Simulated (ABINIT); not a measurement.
TaF3 in ABINIT: the effect of functional

TaF3:

```xyz
4
Lattice="3.9012 0.0000 0.0000 0.0000 3.9012 0.0000 0.0000 0.0000 3.9012" Properties=species:S:1:pos:R:3 pbc="T T T"
Ta    0.0000    0.0000    0.0000
F     0.0000    0.0000    1.9506
F     0.0000    1.9506    0.0000
F     1.9506    0.0000    0.0000
```

Alike in all runs:

- Program: ABINIT 10.8.3 (patched build)
- Task: band structure
- Potentials or basis: JTH PAW PBE v2.0
- Cutoff: 762 eV
- k mesh: 7 × 7 × 7
- Occupations: fermi-dirac, width 0.05 eV
- Spin: no spin polarisation

```csv
functional,pressure (GPa)
LDA,14.8
PBEsol,19.9
RPBE,28.3
BLYP,28.0
AM05,20.4
r2SCAN,21.2
SCAN,19.2
revPBE,27.6
PW91,?
WC,20.3
```

Question: What does the run with functional PW91 give?

Answer: Pressure 24.2 GPa.

Caveats: the PAW data sets were made with another functional, which shifts forces and pressure a little; the atomic spheres overlap; the pressure on the cell as given is tens of GPa (some runs).

Runs at the PBE level aren't shown here.

Timing: 10 timed runs behind this (inputs of 4 atoms) needed 2.1 to 6.6 min of wall time each (median 2.7 min), on one thread of Arm Neoverse V1. For example: LDA band structure, 2.1 min; r2SCAN band structure, 6.6 min. This isn't a like-for-like benchmark. The hosts were shared, so the times are rough.
